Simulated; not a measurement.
# Cd3HgO4: a trial structure relaxed, part 2 of 3

The task: take a trial cell of Cd3HgO4 to zero force and stress.

DFT PBE, scalar-relativistic, plane waves, PAW.

### Step 3. Rough relaxation on the coarse mesh

Input file input.yaml:

```yaml
crystal:
  lattice:
    - [3.62995204, 0.0, 0.0]
    - [0.0, 3.62995204, 0.0]
    - [0.0, 0.0, 10.26705481]
  atoms:
    - { symbol: Cd, position: [0.0, 0.0, 0.75] }
    - { symbol: Cd, position: [0.0, 0.0, 0.25] }
    - { symbol: Cd, position: [0.5, 0.5, 0.5] }
    - { symbol: Hg, position: [0.5, 0.5, 0.0] }
    - { symbol: O, position: [0.0, 0.0, 0.0] }
    - { symbol: O, position: [0.5, 0.5, 0.25] }
    - { symbol: O, position: [0.0, 0.0, 0.5] }
    - { symbol: O, position: [0.5, 0.5, 0.75] }
basis:
  ecutwfc: 420
kpoints:
  mp_grid: { grid: [6, 6, 2] }
hamiltonian:
  xc: pbe
scf:
  occupations: { method: gaussian, width: 0.1 }
  lower_state_search: "off"
output:
  forces: true
  stress: true
  eigenvalues: true
relax:
  adjacent_minimum: "off"
  f_tol: 0.04
  max_steps: 70
  cell: { stress_tol: 0.4 }
```

On the command line:

```
dft run input.yaml --threads 1 --pin off --max-ram 2560MiB --backend cpu --events-out ev --progress --plain --runs-dir out
```

The log of the run:

```text
Warning: RAYON_NUM_THREADS=1 ignored (pool sized by the plan → 1); use --threads N
Engine: dft, x86_64-unknown-linux-gnu
Pseudopotentials: kind: paw
Pseudopotential: Cd, paw, valence charge 20, recommended cutoff 420 eV (normal), Cd.paw
Pseudopotential: Hg, paw, valence charge 20, recommended cutoff 420 eV (normal), Hg.paw
Pseudopotential: O, paw, valence charge 6, recommended cutoff 420 eV (normal), O.paw
Functional definition: PBE
  parameter kappa = 0.804
  parameter beta = 0.06672455060314922
  exchange = pbe_x(kappa = kappa, mu = beta*pi^2/3)
  correlation = pbe_c(beta = beta)
Crystal: 8 atoms, lattice volume = 135.284 Å³
Basis set: ecut = 420 eV, 2595 PW (Γ), exchange–correlation on 50×50×144 points (8 copies of the dense FFT grid, shifted against one another)
Bands: 63, of which v1, the nominal top of the filled ones, is band 52 counted from 1 (51 counted from 0)
Symmetry: 16 space group operations
Space group: P4/mmm (ITA 123), of the structure as read, at distance tolerance 5.1e-5 Å
k-points: 20 of 72
Non-local potential: Cd, projectors of the file, l = 0: 3, l = 1: 2, l = 2: 2, l = 3: 1
Non-local potential: Hg, projectors of the file, l = 0: 3, l = 1: 2, l = 2: 2, l = 3: 1
Non-local potential: O, projectors of the file, l = 0: 2, l = 1: 2, l = 2: 1
PAW form: soft (Blöchl's): semilocal exchange-correlation on the pseudo side does not see the compensation charge
PAW one-centre angular grid: Cd, 590 points (default); XC on 64 Gauss nodes
PAW one-centre angular grid: Hg, 590 points (default); XC on 64 Gauss nodes
PAW one-centre angular grid: O, 110 points (default); XC on 64 Gauss nodes
Initial density: superposition of atomic densities (neutral atoms: chi_scale 0, normalization atom), corrected by the library's trained network
Initial wavefunctions: pseudopotential atomic-orbital guess
Functional: x = pbe(κ = 0.804, μ = 0.2195149727645171), c = pbe(β = 0.06672455060314922)
SCF iter   1: F=—  HF=-40841.575016 eV  |F-HF|=—  |Δ(HF+E_count)|=         —  Δρ=2.99e-3  dr2=3.50e-2  ethr=1.77e-3  ⟨swp⟩=5.2  Hψ=4113  notcnv=0  defer=16
preconditioner: auto → LDOS  [metal: Δε(μ)=0.094 eV  Ē_g=11.947 eV  σ=0.100 eV  W_gap=0.46  n_scr=48 (ndim 8)  ℏωp=27.1 eV  f_vac=0.023  D(μ)=0.96/eV (n_scr^D=2)  β→1.0]
SCF iter   2: F=—  HF=-40841.576628 eV  |F-HF|=—  |Δ(HF+E_count)|=   1.61e-3  Δρ=2.46e-3  dr2=2.08e-2  ethr=3.36e-5  ⟨swp⟩=2.8  Hψ=2113  notcnv=0  defer=33
SCF iter   3: F=—  HF=-40841.573560 eV  |F-HF|=—  |Δ(HF+E_count)|=   3.07e-3  Δρ=7.61e-4  dr2=1.02e-3  ethr=2.00e-5  ⟨swp⟩=2.1  Hψ=1433  notcnv=0  defer=33
SCF iter   4: F=—  HF=-40841.573496 eV  |F-HF|=—  |Δ(HF+E_count)|=   6.45e-5  Δρ=3.73e-4  dr2=1.95e-4  ethr=9.79e-7  ⟨swp⟩=2.1  Hψ=1562  notcnv=0  defer=33
SCF iter   5: F=—  HF=-40841.573471 eV  |F-HF|=—  |Δ(HF+E_count)|=   2.45e-5  Δρ=1.01e-4  dr2=1.16e-5  ethr=1.88e-7  ⟨swp⟩=2.0  Hψ=1661  notcnv=0  defer=33
SCF iter   6: F=—  HF=-40841.573345 eV  |F-HF|=—  |Δ(HF+E_count)|=   1.26e-4  Δρ=7.32e-5  dr2=8.18e-6  ethr=1.12e-8  ⟨swp⟩=2.0  Hψ=1830  notcnv=0  defer=32
SCF iter   7: F=—  HF=-40841.573345 eV  |F-HF|=—  |Δ(HF+E_count)|=   6.11e-7  Δρ=2.07e-5  dr2=4.34e-7  ethr=7.86e-9  ⟨swp⟩=2.0  Hψ=1581  notcnv=0  defer=32
SCF iter   8: F=-40841.573345 eV  HF=-40841.573345 eV  |F-HF|=1.64e-9  |Δ(HF+E_count)|=   4.56e-8  Δρ=6.25e-6  dr2=2.00e-8  ethr=9.62e-11  ⟨swp⟩=8.8  Hψ=4979  notcnv=0
SCF 1 converged in 8 iterations: F = -40841.573345 eV  dr2 = 2.00e-8
relax step   1: F+E_penalty+E_count = -40841.57334491 eV  Δ(F+E_penalty+E_count) = +0.000e0 eV  max|allowed force component| = 2.362e-1 eV/Å  Δτ_max = 0.0000 Å  P = -14.812 GPa  Ω = 135.284 Å³  (8 SCF iters, dr2 threshold 1.00e-7 eV, accepted)
Crystal: 8 atoms, lattice volume = 116.498 Å³
Basis set: ecut = 420 eV, 2277 PW (Γ), exchange–correlation on 50×50×144 points (8 copies of the dense FFT grid, shifted against one another)
Initial density: handed on by an earlier stage of this run
Initial wavefunctions: those handed on with the density
iter 1 solved again at ethr=2.52e-4 eV; its pass at ethr=3.10e-3 eV (dr2=2.62e-1 eV) is discarded
SCF iter   1: F=—  HF=-40842.919182 eV  |F-HF|=—  |Δ(HF+E_count)|=         —  Δρ=9.84e-3  dr2=2.58e-1  ethr=2.52e-4  ⟨swp⟩=1.4  Hψ=5247  notcnv=0
preconditioner: auto → Resta (q_TF=auto, 2.677 Å⁻¹)  ε∞=6.2  [insulator: Δε(μ)=0.382 eV  Ē_g=12.856 eV  σ=0.100 eV  W_gap=0.57  n_scr=48 (ndim 8)  ℏωp=29.2 eV  f_vac=0.000  D(μ)=1.19/eV (n_scr^D=4)  ε∞_Penn≈6.2]
SCF iter   2: F=—  HF=-40842.886225 eV  |F-HF|=—  |Δ(HF+E_count)|=   3.30e-2  Δρ=5.44e-3  dr2=8.80e-2  ethr=2.49e-4  ⟨swp⟩=1.6  Hψ=1274  notcnv=0
preconditioner: auto → Kerker (q_TF=auto, 2.677 Å⁻¹)  [metal: Δε(μ)=0.058 eV  Ē_g=12.840 eV  σ=0.100 eV  W_gap=0.30  n_scr=48 (ndim 8)  ℏωp=29.2 eV  f_vac=0.000  D(μ)=1.10/eV (n_scr^D=4)]
SCF iter   3: F=—  HF=-40842.873499 eV  |F-HF|=—  |Δ(HF+E_count)|=   1.27e-2  Δρ=1.20e-3  dr2=7.52e-3  ethr=8.46e-5  ⟨swp⟩=1.0  Hψ=1460  notcnv=0  defer=6
SCF iter   4: F=—  HF=-40842.872846 eV  |F-HF|=—  |Δ(HF+E_count)|=   6.53e-4  Δρ=5.69e-4  dr2=9.33e-4  ethr=7.23e-6  ⟨swp⟩=2.5  Hψ=1794  notcnv=0  defer=6
SCF iter   5: F=—  HF=-40842.872832 eV  |F-HF|=—  |Δ(HF+E_count)|=   1.39e-5  Δρ=2.12e-4  dr2=9.44e-5  ethr=8.97e-7  ⟨swp⟩=2.2  Hψ=1605  notcnv=0  defer=6
SCF iter   6: F=—  HF=-40842.872792 eV  |F-HF|=—  |Δ(HF+E_count)|=   3.98e-5  Δρ=6.34e-5  dr2=1.60e-5  ethr=9.08e-8  ⟨swp⟩=2.5  Hψ=1789  notcnv=0  defer=6
SCF iter   7: F=—  HF=-40842.872792 eV  |F-HF|=—  |Δ(HF+E_count)|=   5.25e-7  Δρ=2.47e-5  dr2=2.11e-6  ethr=1.54e-8  ⟨swp⟩=1.6  Hψ=1383  notcnv=0  defer=6
SCF iter   8: F=-40842.872792 eV  HF=-40842.872792 eV  |F-HF|=6.70e-8  |Δ(HF+E_count)|=   4.47e-7  Δρ=8.67e-6  dr2=2.02e-7  ethr=7.69e-10  ⟨swp⟩=9.2  Hψ=5037  notcnv=0
SCF 2 converged in 8 iterations: F = -40842.872792 eV  dr2 = 2.02e-7
relax step   2: F+E_penalty+E_count = -40842.87279218 eV  Δ(F+E_penalty+E_count) = -1.299e0 eV  max|allowed force component| = 1.830e-1 eV/Å  Δτ_max = 0.0250 Å  P = -4.645 GPa  Ω = 116.498 Å³  energy of the carried Pulay correction = +5.312e-2 eV  (8 SCF iters, dr2 threshold 8.00e-7 eV, accepted)
Crystal: 8 atoms, lattice volume = 109.436 Å³
Basis set: ecut = 420 eV, 2113 PW (Γ), exchange–correlation on 50×50×144 points (8 copies of the dense FFT grid, shifted against one another)
iter 1 solved again at ethr=9.37e-5 eV; its pass at ethr=3.10e-3 eV (dr2=9.74e-2 eV) is discarded
SCF iter   1: F=—  HF=-40842.976495 eV  |F-HF|=—  |Δ(HF+E_count)|=         —  Δρ=6.88e-3  dr2=9.70e-2  ethr=9.37e-5  ⟨swp⟩=1.6  Hψ=5178  notcnv=0
preconditioner: auto → Kerker (q_TF=auto, 2.705 Å⁻¹)  [metal: Δε(μ)=0.061 eV  Ē_g=13.254 eV  σ=0.100 eV  W_gap=0.31  n_scr=32 (ndim 8)  ℏωp=30.1 eV  f_vac=0.000  D(μ)=1.11/eV (n_scr^D=4)]
SCF iter   2: F=—  HF=-40842.968008 eV  |F-HF|=—  |Δ(HF+E_count)|=   8.49e-3  Δρ=3.66e-3  dr2=4.66e-2  ethr=9.33e-5  ⟨swp⟩=1.0  Hψ=1260  notcnv=0
SCF iter   3: F=—  HF=-40842.963008 eV  |F-HF|=—  |Δ(HF+E_count)|=   5.00e-3  Δρ=9.56e-4  dr2=1.14e-2  ethr=4.48e-5  ⟨swp⟩=1.0  Hψ=1260  notcnv=0
SCF iter   4: F=—  HF=-40842.961616 eV  |F-HF|=—  |Δ(HF+E_count)|=   1.39e-3  Δρ=5.67e-4  dr2=2.95e-3  ethr=1.10e-5  ⟨swp⟩=1.1  Hψ=1261  notcnv=0
SCF iter   5: F=—  HF=-40842.961160 eV  |F-HF|=—  |Δ(HF+E_count)|=   4.56e-4  Δρ=3.52e-4  dr2=5.06e-4  ethr=2.83e-6  ⟨swp⟩=1.0  Hψ=1440  notcnv=0  defer=3
SCF iter   6: F=—  HF=-40842.961051 eV  |F-HF|=—  |Δ(HF+E_count)|=   1.09e-4  Δρ=1.25e-4  dr2=5.49e-5  ethr=4.87e-7  ⟨swp⟩=1.9  Hψ=1321  notcnv=0  defer=3
SCF iter   7: F=—  HF=-40842.961055 eV  |F-HF|=—  |Δ(HF+E_count)|=   4.30e-6  Δρ=4.38e-5  dr2=5.50e-6  ethr=5.28e-8  ⟨swp⟩=2.3  Hψ=1627  notcnv=0  defer=3
SCF iter   8: F=—  HF=-40842.961055 eV  |F-HF|=—  |Δ(HF+E_count)|=   9.22e-8  Δρ=1.77e-5  dr2=1.16e-6  ethr=5.29e-9  ⟨swp⟩=2.0  Hψ=1697  notcnv=0  defer=3
SCF iter   9: F=-40842.961055 eV  HF=-40842.961055 eV  |F-HF|=1.15e-7  |Δ(HF+E_count)|=   3.13e-7  Δρ=8.22e-6  dr2=1.92e-7  ethr=7.69e-10  ⟨swp⟩=8.3  Hψ=4651  notcnv=0
SCF 3 converged in 9 iterations: F = -40842.961055 eV  dr2 = 1.92e-7
relax step   3: F+E_penalty+E_count = -40842.96105451 eV  Δ(F+E_penalty+E_count) = -8.826e-2 eV  max|allowed force component| = 1.475e-2 eV/Å  Δτ_max = 0.0360 Å  P = +2.569 GPa  Ω = 109.436 Å³  energy of the carried Pulay correction = +7.521e-2 eV  (9 SCF iters, dr2 threshold 8.00e-7 eV, accepted)
[... 13 lines left out ...]
relax step   4: F+E_penalty+E_count = -40842.97102049 eV  Δ(F+E_penalty+E_count) = -9.966e-3 eV  max|allowed force component| = 3.578e-2 eV/Å  Δτ_max = 0.0024 Å  P = -0.134 GPa  Ω = 111.789 Å³  energy of the carried Pulay correction = +6.771e-2 eV  (6 SCF iters, dr2 threshold 8.00e-7 eV, accepted)
[... 12 lines left out ...]
relax step   5: F+E_penalty+E_count = -40842.94202649 eV  Δ(F+E_penalty+E_count) = +2.899e-2 eV  max|allowed force component| = 3.512e-2 eV/Å  Δτ_max = 0.0000 Å  P = -0.580 GPa  Ω = 111.789 Å³  stress off target by 6.75e-1 GPa  SCF on the basis re-selected at this cell (its energy is not comparable with the rows above)  (6 SCF iters)
[... 12 lines left out ...]
relax step   6: F+E_penalty+E_count = -40842.94492273 eV  Δ(F+E_penalty+E_count) = -2.896e-3 eV  max|allowed force component| = 1.429e-2 eV/Å  Δτ_max = 0.0044 Å  P = -0.009 GPa  Ω = 111.283 Å³  energy of the carried Pulay correction = +1.522e-3 eV  (6 SCF iters, dr2 threshold 8.00e-7 eV, accepted)
iter 1 solved again at ethr=6.64e-8 eV; its pass at ethr=3.10e-3 eV (dr2=6.91e-5 eV) is discarded
SCF iter   1: F=—  HF=-40842.943891 eV  |F-HF|=—  |Δ(HF+E_count)|=         —  Δρ=2.93e-5  dr2=1.55e-7  ethr=6.64e-8  ⟨swp⟩=3.0  Hψ=6953  notcnv=0
preconditioner: auto → Resta (q_TF=auto, 2.698 Å⁻¹)  ε∞=6.2  [insulator: Δε(μ)=0.207 eV  Ē_g=13.114 eV  σ=0.100 eV  W_gap=0.72  n_scr=48 (ndim 8)  ℏωp=29.9 eV  f_vac=0.003  D(μ)=0.56/eV (n_scr^D=2)  ε∞_Penn≈6.2]
SCF iter   2: F=—  HF=-40842.943674 eV  |F-HF|=—  |Δ(HF+E_count)|=   2.17e-4  Δρ=1.42e-5  dr2=3.16e-8  ethr=1.49e-10  ⟨swp⟩=2.0  Hψ=2225  notcnv=0
iter 3 did not close the SCF: its close was put off for the readings that it lacked (scf_convergence_deferred on its scf_iter line)
SCF iter   3: F=-40842.943674 eV  HF=-40842.943674 eV  |F-HF|=2.97e-9  |Δ(HF+E_count)|=   7.74e-8  Δρ=3.14e-6  dr2=2.74e-9  ethr=3.04e-11  ⟨swp⟩=2.0  Hψ=1981  notcnv=0
iter 4 did not close the SCF: its close was put off for the readings that it lacked (scf_convergence_deferred on its scf_iter line)
SCF iter   4: F=-40842.943674 eV  HF=-40842.943674 eV  |F-HF|=9.46e-11  |Δ(HF+E_count)|=   3.78e-9  Δρ=6.78e-7  dr2=2.35e-10  ethr=2.63e-12  ⟨swp⟩=2.0  Hψ=1957  notcnv=0
iter 5 did not close the SCF: its close was put off for the readings that it lacked (scf_convergence_deferred on its scf_iter line)
SCF iter   5: F=-40842.943674 eV  HF=-40842.943674 eV  |F-HF|=7.28e-12  |Δ(HF+E_count)|=  1.67e-10  Δρ=1.30e-7  dr2=2.74e-11  ethr=1.00e-12  ⟨swp⟩=1.0  Hψ=1260  notcnv=0
SCF iter   6: F=-40842.943674 eV  HF=-40842.943674 eV  |F-HF|=7.28e-12  |Δ(HF+E_count)|=  7.28e-12  Δρ=5.88e-8  dr2=5.03e-12  ethr=1.00e-12  ⟨swp⟩=1.4  Hψ=2707  notcnv=0
SCF 7 converged in 6 iterations: F = -40842.943674 eV  dr2 = 5.03e-12
relax step   7: F+E_penalty+E_count = -40842.94367450 eV  Δ(F+E_penalty+E_count) = +1.248e-3 eV  max|allowed force component| = 1.425e-2 eV/Å  Δτ_max = 0.0000 Å  P = -0.022 GPa  Ω = 111.283 Å³  stress off target by 1.57e-1 GPa  SCF on the basis re-selected at this cell (its energy is not comparable with the rows above)  (6 SCF iters)
basis re-selected at this cell: Δ(F+E_penalty+E_count) = +1.248e-3 eV, ΔP = -0.013 GPa vs the last step (what re-selecting the basis moved, of the pressure what is left beyond the Pulay correction that the steps carried, after the strain that the cell walked since its last selection, with what the two solves' SCF thresholds leave and, on support functions, any second-order correction that the steps lacked; it is no measure of the basis error at this ecutwfc). This SCF's stress stands 1.57e-1 GPa from its target on what of the cell is left free (relax.cell.stress_tol is 4.00e-1 GPa) and its largest allowed force component is 1.42e-2 eV/Å (relax.f_tol is 4.00e-2 eV/Å): within both
SCF converged after 6 iterations
Free energy (F): -40842.943674 eV
Harris-Foulkes:  -40842.943674 eV  (|F-HF|=7.28e-12)
Internal energy: -40842.940893 eV  (E = F + TS)
E sigma→0 (E₀):  -40842.942284 eV
Entropy (-TS):   -0.002782 eV (-0.348 meV/atom)
Fermi energy:    12.419554 eV
--- Per-component energies (eV) ---
  E_band       = -1493.817175
  E_kinetic    = 2809.985579
  E_local      = -12083.660099  (includes V_loc(G=0)·N_el)
  E_nonlocal   = 374.855328
  E_hartree    = 5457.382965
  E_xc         = -1041.653814
  E_vxc        = -1298.469876  (∫ρ·V_xc dr)
  E_paw        = -22830.823281  (= ΣΔE_a)
  E_vpaw       = -2211.304437  (= ΣTr[D̂ρ^β])
  E_aug_tail   = 0.010409  (compensation charges beyond the density's cutoff)
  E_ewald      = -13529.037979
  E_smearing   = -0.002782  (= −TS)
  E_closure    = 0.000000  (closes the sum)
  Σ components = -40842.943674   (vs F -40842.943674, Δ=0.00e0)
--- Forces (eV/Å), atoms counted from 1 ---
  atom   1  Cd     0.00000000     0.00000000    -0.00824551
  atom   2  Cd     0.00000000     0.00000000     0.00824551
  atom   3  Cd     0.00000000    -0.00000000     0.00000000
  atom   4  Hg    -0.00000000     0.00000000     0.00000000
  atom   5  O     -0.00000000     0.00000000     0.00000000
  atom   6  O     -0.00000000     0.00000000     0.01424950
  atom   7  O      0.00000000    -0.00000000     0.00000000
  atom   8  O      0.00000000     0.00000000    -0.01424950
  max |Σ_I F_I| component: 4.71e-27 eV/Å
--- Stress (GPa, compression-positive) ---
       -0.112131       0.000000      -0.000000
        0.000000      -0.112131       0.000000
       -0.000000      -0.000000       0.157157
  P = ⅓ Tr σ = -0.0224 GPa (-0.224 kbar)
--- Band table (eV; the first three rows and the last of 20) ---
  k-point 0: bands = ["-100.9671", "-88.5709", "-88.5709", "-88.4177", "-49.6670", "-49.6669", "-49.6594", "-49.6594", "-49.6594", "-49.6594", "-49.5103", "-49.5103", "-49.5090", "-49.4834", "-49.4834", "-49.4699", "-5.2537", "-4.8703", "-4.7388", "-4.5097", "4.9256", "4.9911", "5.0249", "5.2362", "5.2456", "5.3182", "5.3182", "5.4355", "5.4355", "5.5503", "5.5930", "5.7305", "5.7481", "5.7481", "5.7735", "6.2878", "6.9205", "7.0889", "7.0889", "7.2269", "7.9224", "9.0385", "9.0507", "9.7125", "9.7125", "10.2430", "10.2430", "10.4676", "10.4676", "10.6363", "10.7119", "10.7119", "10.9252", "14.3783", "15.0722", "15.5448", "19.9426", "21.8989", "22.2014", "23.0711", "23.7248", "24.5266", "24.5266"]
  k-point 1: bands = ["-100.9671", "-88.5709", "-88.5709", "-88.4177", "-49.6669", "-49.6669", "-49.6594", "-49.6594", "-49.6594", "-49.6594", "-49.5103", "-49.5103", "-49.5090", "-49.4834", "-49.4834", "-49.4699", "-5.2209", "-4.9513", "-4.6966", "-4.5049", "4.9383", "5.0060", "5.2521", "5.2650", "5.2933", "5.3163", "5.3163", "5.4329", "5.4329", "5.5009", "5.5541", "5.5883", "5.7579", "5.7579", "5.7745", "6.2874", "6.5136", "7.0757", "7.0757", "7.2269", "8.4309", "8.7435", "9.3577", "9.6697", "9.8279", "9.8279", "10.0871", "10.0871", "10.4910", "10.4910", "10.7361", "10.7361", "12.6495", "13.1127", "15.0675", "15.8974", "19.8970", "20.3438", "23.0748", "23.6430", "24.4874", "24.4874", "24.7621"]
  k-point 2: bands = ["-100.9671", "-88.5709", "-88.5709", "-88.4177", "-49.6669", "-49.6668", "-49.6609", "-49.6609", "-49.6593", "-49.6592", "-49.5118", "-49.5102", "-49.5089", "-49.4857", "-49.4832", "-49.4697", "-5.1454", "-4.7879", "-4.6638", "-4.4645", "4.9374", "4.9551", "5.0207", "5.0462", "5.2141", "5.2662", "5.2759", "5.3120", "5.3860", "5.4200", "5.4975", "5.6148", "5.6580", "5.6894", "5.7964", "6.2783", "6.7025", "6.7734", "6.8691", "7.1219", "8.2958", "8.4232", "8.7980", "9.4414", "9.4817", "10.3069", "10.5899", "10.7768", "10.8102", "10.9246", "11.0408", "11.0752", "12.5824", "14.9115", "15.3791", "16.0796", "20.0032", "20.9823", "21.1943", "21.4251", "23.0145", "23.1523", "24.3535"]
  k-point 19: bands = ["-100.9669", "-88.5705", "-88.5705", "-88.4173", "-49.6660", "-49.6660", "-49.6650", "-49.6650", "-49.6650", "-49.6650", "-49.5159", "-49.5159", "-49.5083", "-49.4918", "-49.4918", "-49.4687", "-4.8270", "-4.5063", "-4.4945", "-4.3874", "4.9484", "4.9484", "5.1236", "5.1236", "5.3919", "5.4280", "5.4836", "5.6158", "5.6158", "5.8022", "5.8022", "5.9451", "5.9483", "5.9934", "6.1108", "6.6216", "6.6216", "6.7875", "7.6096", "7.6920", "8.2778", "8.2778", "8.5451", "8.5451", "9.4737", "9.4737", "9.7861", "9.7890", "9.7890", "10.0095", "10.0309", "10.0794", "14.3334", "16.2461", "16.2900", "16.5857", "19.8827", "19.8827", "20.2812", "20.2812", "21.6376", "21.6376", "21.7629"]
--- Relaxed structure (5 steps of the walk, 5 accepted, 2 SCFs on fresh bases) ---
  F+E_penalty+E_count = -40842.94367450 eV   max|allowed force component| = 1.425e-2 eV/Å   (the final SCF, on the basis selected at the relaxed cell)
  cell:  # Å, volume = 111.2829 Å³
    - [3.3972648380236268, -1.089470499064931e-33, 0.0]
    - [-1.089470499064931e-33, 3.3972648380236268, 0.0]
    - [0.0, 0.0, 9.642051379041046]
  atoms:
    - { symbol: Cd, position: [1.227970653385854e-35, -3.9232237515215244e-36, 0.7472040445803712] }
    - { symbol: Cd, position: [1.0699406747855649e-35, -6.849045179090405e-37, 0.25279595541962907] }
    - { symbol: Cd, position: [0.49999999999999994, 0.49999999999999994, 0.5000000000000001] }
    - { symbol: Hg, position: [0.49999999999999994, 0.49999999999999994, -1.0560011537383667e-20] }
    - { symbol: O, position: [-1.9300382632330407e-35, 1.996423807522097e-36, -1.0560011537383667e-20] }
    - { symbol: O, position: [0.49999999999999994, 0.49999999999999994, 0.2561329806517182] }
    - { symbol: O, position: [-3.290132341350284e-36, 2.60684698305805e-37, 0.5000000000000001] }
    - { symbol: O, position: [0.49999999999999994, 0.49999999999999994, 0.743867019348282] }
```

Run time: 23 s. Hardware: 1 thread of AMD EPYC 9R45 (Zen 5), shared host; peak memory 0.51 GiB.

Step by step:

```
step  energy from step 1 (eV/cell)  largest force component (eV/Å)  pressure (GPa)  volume (Å³)
   1                        0.0000                          0.2362          -14.81       135.28
   2                       -1.2994                          0.1830           -4.65       116.50
   3                       -1.3877                          0.0148            2.57       109.44
   4                       -1.3977                          0.0358           -0.13       111.79
   5                       -1.3687                          0.0351           -0.58       111.79
   6                       -1.3716                          0.0143           -0.01       111.28
   7                       -1.3703                          0.0143           -0.02       111.28
```

Step 1 is the start. Steps 5, 7 each repeat the geometry before them on a plane-wave basis chosen anew, so the energy can jump there without any move.

|  | before | after | change |
| --- | --- | --- | --- |
| a (Å) | 3.630 | 3.397 | -6.4 % |
| b (Å) | 3.630 | 3.397 | -6.4 % |
| c (Å) | 10.267 | 9.642 | -6.1 % |
| volume (Å³/atom) | 16.91 | 13.91 | -17.7 % |
| shortest distance (Å) | 2.567 | 2.351 | -8.4 % |
| space group (0.01 Å) | P4/mmm | P4/mmm | same |

Forces and stress were held to the start's 16 operations: a distortion of lower symmetry was not tested.

(Part 2 of 3 ends here.)
